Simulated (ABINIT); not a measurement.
# Cu3O2 (I4/mmm) in ABINIT: equation of state

Aim: energy against volume of Cu3O2 in PBEsol, for its equilibrium volume and stiffness.

Everything below comes from runs of ABINIT 10.8.3 (patched build). Logs are shortened: lines on timing, memory, paths and dates and some standing lists are left out, and cuts for length are marked. The log counts tension as positive stress, the text compression.

## (1) The crystal as given

The structure is tetragonal, space group I4/mmm (No. 139). Conventional cell: a = 4.046 Å, b = 4.046 Å, c = 7.347 Å, α = 90.00°, β = 90.00°, γ = 90.00°. Cu (site symmetry 4/mmm) is surrounded by 4 O at 2.02 Å. Cu (site symmetry -4m2) has 2 O at 1.84 Å as nearest neighbours. Around O (site symmetry mmm) lie 4 Cu at 1.84 to 2.02 Å.

The cell comes from a database or a generator and needn't be the stable form of this composition.

## (2) Equation of state, PBEsol

File run.abi:

```
# Datasets: one volume each
ndtset 7
scalecart1 3*0.9795861087
scalecart2 3*0.9864848297
scalecart3 3*0.9932883884
scalecart4 3*1.0000000000
scalecart5 3*1.0066227096
scalecart6 3*1.0131594038
scalecart7 3*1.0196128224

# Pseudopotentials
pp_dirpath "./"
pseudos "Cu.GGA_PBE-JTH.xml, O.GGA_PBE-JTH.xml"

# Structure
acell 4.6562188745 4.6562188745 4.6562188745 Angstrom
rprim
    -0.4344688372     0.4344688372     0.7889699988
     0.4344688372    -0.4344688372     0.7889699988
     0.4344688372     0.4344688372    -0.7889699988
ntypat 2
znucl 29 8
natom 5
typat 1 1 1 2 2
xred
     0.0000000000     0.0000000000     0.0000000000
     0.7500000000     0.2500000000     0.5000000000
     0.2500000000     0.7500000000     0.5000000000
     0.5000000000     0.0000000000     0.5000000000
     0.0000000000     0.5000000000     0.5000000000

# Plane-wave basis
ecut 707.496042 eV
pawecutdg 48.0
pawxcdev 0

# k points
kptopt 1
ngkpt 9 9 9
nshiftk 1
shiftk 0.0 0.0 0.0

# Exchange and correlation
ixc -116133

# Bands and occupations
nband 42
occopt 3
tsmear 0.00183747

# SCF cycle
nstep 100
tolvrs 1.0e-9

# Output
iomode 3
prtwf 0
prtden 0
prteig 0
prtebands 0
```

Potentials or basis: JTH PAW PBE v2.0.

Launch:

```
> mpirun --bind-to none -np 4 abinit run.abi > log 2>&1
```

run.abo:

```text
.Version 10.8.3 of ABINIT
 DATASET    1 : space group I4/m m m (#139); Bravais tI (body-center tetrag.)
================================================================================
 Values of the parameters that define the memory need for DATASET  1.
     intxc =       0    ionmov =       0      iscf =      17    lmnmax =      18
     lnmax =       6     mgfft =      40  mpssoang =       3    mqgrid =    3001
     natom =       5  nloc_mem =       2    nspden =       1   nspinor =       1
    nsppol =       1      nsym =      16    n1xccc =       1    ntypat =       2
    occopt =       3   xclevel =       2
       mpw =        2437          nfft =       64000          nkpt =          75
Pmy_natom=         2
 PAW method is used; the additional fine FFT grid is defined by:
   mgfftf=        54    nfftf =    157464
================================================================================
================================================================================
[... 77 lines left out ...]
================================================================================
 Values of the parameters that define the memory need for DATASET  7.
     intxc =       0    ionmov =       0      iscf =      17    lmnmax =      18
     lnmax =       6     mgfft =      45  mpssoang =       3    mqgrid =    3001
     natom =       5  nloc_mem =       2    nspden =       1   nspinor =       1
    nsppol =       1      nsym =      16    n1xccc =       1    ntypat =       2
    occopt =       3   xclevel =       2
       mpw =        2744          nfft =       91125          nkpt =          75
Pmy_natom=         2
 PAW method is used; the additional fine FFT grid is defined by:
   mgfftf=        60    nfftf =    216000
================================================================================
================================================================================

--------------------------------------------------------------------------------
------------- Echo of variables that govern the present computation ------------
--------------------------------------------------------------------------------
 -outvars: echo values of preprocessed input variables --------
            acell      8.7989784551E+00  8.7989784551E+00  8.7989784551E+00 Bohr
              amu      6.35460000E+01  1.59994000E+01
             ecut      2.60000000E+01 Hartree
                       outvar_i_n : Printing only first  50 k-points.
              ixc     -116133
           jdtset        1    2    3    4    5    6    7
                       outvar_i_n : Printing only first  50 k-points.
         kptrlatt        9    0    0      0    9    0      0    0    9
          kptrlen1     6.74071567E+01
          kptrlen2     6.78818707E+01
          kptrlen3     6.83500363E+01
          kptrlen4     6.88118749E+01
          kptrlen5     6.92675959E+01
          kptrlen6     6.97173981E+01
          kptrlen7     7.01614700E+01
            natom           5
            nband          42
           ndtset           7
            ngfft1         40      40      40
            ngfft2         40      40      40
            ngfft3         45      45      45
            ngfft4         45      45      45
            ngfft5         45      45      45
            ngfft6         45      45      45
            ngfft7         45      45      45
          ngfftdg1         54      54      54
          ngfftdg2         60      60      60
          ngfftdg3         60      60      60
          ngfftdg4         60      60      60
          ngfftdg5         60      60      60
          ngfftdg6         60      60      60
          ngfftdg7         60      60      60
             nkpt          75
            nstep         100
             nsym          16
           ntypat           2
                       prtocc : prtvol=0, do not print more k-points.
           occopt           3
        pawecutdg      4.80000000E+01 Hartree
         pawxcdev           0
           prtden           0
        prtebands           0
           prteig           0
            prtwf           0
            rprim1    -4.2559963758E-01  4.2559963758E-01  7.7286405101E-01
                       4.2559963758E-01 -4.2559963758E-01  7.7286405101E-01
                       4.2559963758E-01  4.2559963758E-01 -7.7286405101E-01
            rprim2    -4.2859691688E-01  4.2859691688E-01  7.7830693490E-01
                       4.2859691688E-01 -4.2859691688E-01  7.7830693490E-01
                       4.2859691688E-01  4.2859691688E-01 -7.7830693490E-01
            rprim3    -4.3155285111E-01  4.3155285111E-01  7.8367473860E-01
                       4.3155285111E-01 -4.3155285111E-01  7.8367473860E-01
[... 85 lines left out ...]
                       0.0000000000E+00  3.8978594424E+00  3.5391423922E+00
                       3.8978594424E+00  0.0000000000E+00  3.5391423922E+00
                       0.0000000000E+00  3.8978594424E+00  0.0000000000E+00
                       3.8978594424E+00  0.0000000000E+00  0.0000000000E+00
             xred      0.0000000000E+00  0.0000000000E+00  0.0000000000E+00
                       7.5000000000E-01  2.5000000000E-01  5.0000000000E-01
                       2.5000000000E-01  7.5000000000E-01  5.0000000000E-01
                       5.0000000000E-01  3.8921145456E-18  5.0000000000E-01
                       3.8921145456E-18  5.0000000000E-01  5.0000000000E-01
            znucl       29.00000    8.00000

================================================================================

 chkinp: Checking input parameters for consistency, jdtset=   1.

 chkinp: Checking input parameters for consistency, jdtset=   2.
[... 36 lines left out ...]
 getcut: wavevector=  0.0000  0.0000  0.0000  ngfft=  54  54  54
         ecut(hartree)=     48.000   => boxcut(ratio)=   2.00900

--- Pseudopotential description ------------------------------------------------
- pspini: atom type   1  psp file is ./Cu.GGA_PBE-JTH.xml
 Pseudopotential format is: paw10
 basis_size (lnmax)=  6 (lmn_size= 18), orbitals=   0   0   1   1   2   2
 Spheres core radius: rc_sph= 2.00090475
 Shapefunction is SIN type: shapef(r)=[sin(pi*r/rshp)/(pi*r/rshp)]**2
 Radius for shape functions =  1.80603571
 Compensation charge density is not taken into account in XC energy/potential

- pspini: atom type   2  psp file is ./O.GGA_PBE-JTH.xml
 Pseudopotential format is: paw10
 basis_size (lnmax)=  4 (lmn_size=  8), orbitals=   0   0   1   1
 Spheres core radius: rc_sph= 1.41465230
 Shapefunction is SIN type: shapef(r)=[sin(pi*r/rshp)/(pi*r/rshp)]**2
 Radius for shape functions =  1.20231231
 Compensation charge density is not taken into account in XC energy/potential

   8.33647827E+03                                ecore*ucvol(ha*bohr**3)
--------------------------------------------------------------------------------

================================================================================

--- !BeginCycle
iteration_state: {dtset: 1, }
solver: {iscf: 17, nstep: 100, nline: 4, wfoptalg: 10, }
tolerances: {tolvrs: 1.00E-09, }
...
[... 211 lines left out ...]
 getcut: wavevector=  0.0000  0.0000  0.0000  ngfft=  60  60  60
         ecut(hartree)=     48.000   => boxcut(ratio)=   2.21693

 getcut : COMMENT -
  Note that boxcut > 2.2 ; recall that boxcut=Gcut(box)/Gcut(sphere) = 2
  is sufficient for exact treatment of convolution.
  Such a large boxcut is a waste : you could raise ecut
  e.g. ecut=   58.977291 Hartrees makes boxcut=2

--------------------------------------------------------------------------------

================================================================================

--- !BeginCycle
iteration_state: {dtset: 2, }
solver: {iscf: 17, nstep: 100, nline: 4, wfoptalg: 10, }
tolerances: {tolvrs: 1.00E-09, }
...
[... 210 lines left out ...]
 getcut: wavevector=  0.0000  0.0000  0.0000  ngfft=  60  60  60
         ecut(hartree)=     48.000   => boxcut(ratio)=   2.20174

 getcut : COMMENT -
  Note that boxcut > 2.2 ; recall that boxcut=Gcut(box)/Gcut(sphere) = 2
  is sufficient for exact treatment of convolution.
  Such a large boxcut is a waste : you could raise ecut
  e.g. ecut=   58.172125 Hartrees makes boxcut=2

--------------------------------------------------------------------------------

================================================================================

--- !BeginCycle
iteration_state: {dtset: 3, }
solver: {iscf: 17, nstep: 100, nline: 4, wfoptalg: 10, }
tolerances: {tolvrs: 1.00E-09, }
...
[... 1065 lines left out ...]
-Cartesian components of stress tensor (GPa)         [Pressure= -1.2152E+01 GPa]
- sigma(1 1)=  9.02634770E+00  sigma(3 2)=  0.00000000E+00
- sigma(2 2)=  9.02634770E+00  sigma(3 1)=  0.00000000E+00
- sigma(3 3)=  1.84037623E+01  sigma(2 1)=  0.00000000E+00

== END DATASET(S) ==============================================================
================================================================================

 -outvars: echo values of variables after computation  --------
            acell      8.7989784551E+00  8.7989784551E+00  8.7989784551E+00 Bohr
           etotal1    -6.2564905270E+02
           etotal2    -6.2564954587E+02
           etotal3    -6.2564915379E+02
           etotal4    -6.2564798135E+02
           etotal5    -6.2564612074E+02
           etotal6    -6.2564364641E+02
           etotal7    -6.2564062999E+02
            fcart1     2.1907875748E-30  1.3481769691E-30 -2.7840454057E-31
                       1.3481769691E-30 -7.9205396935E-30  3.4336560004E-30
                      -7.9205396935E-30  3.8760087862E-30 -2.5984423787E-30
                       2.1907875748E-30  1.3481769691E-30 -2.7840454057E-31
                       2.1907875748E-30  1.3481769691E-30 -2.7840454057E-31
            fcart2     1.5479283575E-30  7.1121032640E-31  5.5291518396E-31
                      -5.1458158910E-30 -9.6222573572E-31 -2.2116607358E-30
                       2.9285131087E-31 -1.3805847512E-30  5.5291518396E-31
                       1.7571078652E-30  9.2038983417E-31  5.5291518396E-31
                       1.5479283575E-30  7.1121032640E-31  5.5291518396E-31
[... 80 lines left out ...]
           xangst5     0.0000000000E+00  0.0000000000E+00  0.0000000000E+00
                       4.4591674636E-18  2.0363796225E+00  1.8489731492E+00
                       2.0363796225E+00 -1.1750094465E-16  1.8489731492E+00
                       4.4591674636E-18  2.0363796225E+00 -2.9724633086E-17
                       2.0363796225E+00  4.4591674636E-18 -2.9724633086E-17
           xangst6     0.0000000000E+00  0.0000000000E+00  0.0000000000E+00
                       0.0000000000E+00  2.0496032372E+00  1.8609798047E+00
                       2.0496032372E+00  1.1750094465E-16  1.8609798047E+00
                       0.0000000000E+00  2.0496032372E+00  0.0000000000E+00
                       2.0496032372E+00  0.0000000000E+00  0.0000000000E+00
           xangst7     0.0000000000E+00  0.0000000000E+00  0.0000000000E+00
                       0.0000000000E+00  2.0626583868E+00  1.8728334988E+00
                       2.0626583868E+00  0.0000000000E+00  1.8728334988E+00
                       0.0000000000E+00  2.0626583868E+00  0.0000000000E+00
                       2.0626583868E+00  0.0000000000E+00  0.0000000000E+00
             xred      0.0000000000E+00  0.0000000000E+00  0.0000000000E+00
                       7.5000000000E-01  2.5000000000E-01  5.0000000000E-01
                       2.5000000000E-01  7.5000000000E-01  5.0000000000E-01
                       5.0000000000E-01  3.8921145456E-18  5.0000000000E-01
                       3.8921145456E-18  5.0000000000E-01  5.0000000000E-01
 Calculation completed.
```

It took 17 min on 4 MPI ranks of Intel Xeon 6975P-C (Granite Rapids), shared host; peak memory 0.88 GiB.

Results:

| Property | Result |
| --- | --- |
| Equilibrium volume | 11.56 Å³/atom |
| Bulk modulus at fixed shape and positions | 153 GPa |
| Pressure derivative of the bulk modulus | 4.9 |

Energy against volume, from the lowest point:
```csv
volume (Å³/atom),energy (meV/atom)
11.306,2.68
11.546,0.00
11.787,2.13
12.027,8.51
12.268,18.64
12.508,32.11
12.749,48.52
```

Caveat: pressures at fixed basis lie under the slope of the energies; the cell was scaled at fixed shape and fractional positions, which overstates the stiffness of a crystal with free parameters, most of all of layers and chains; the PAW data sets were made with another functional, which shifts forces and pressure a little; the run has no spin polarisation; the atomic spheres overlap.
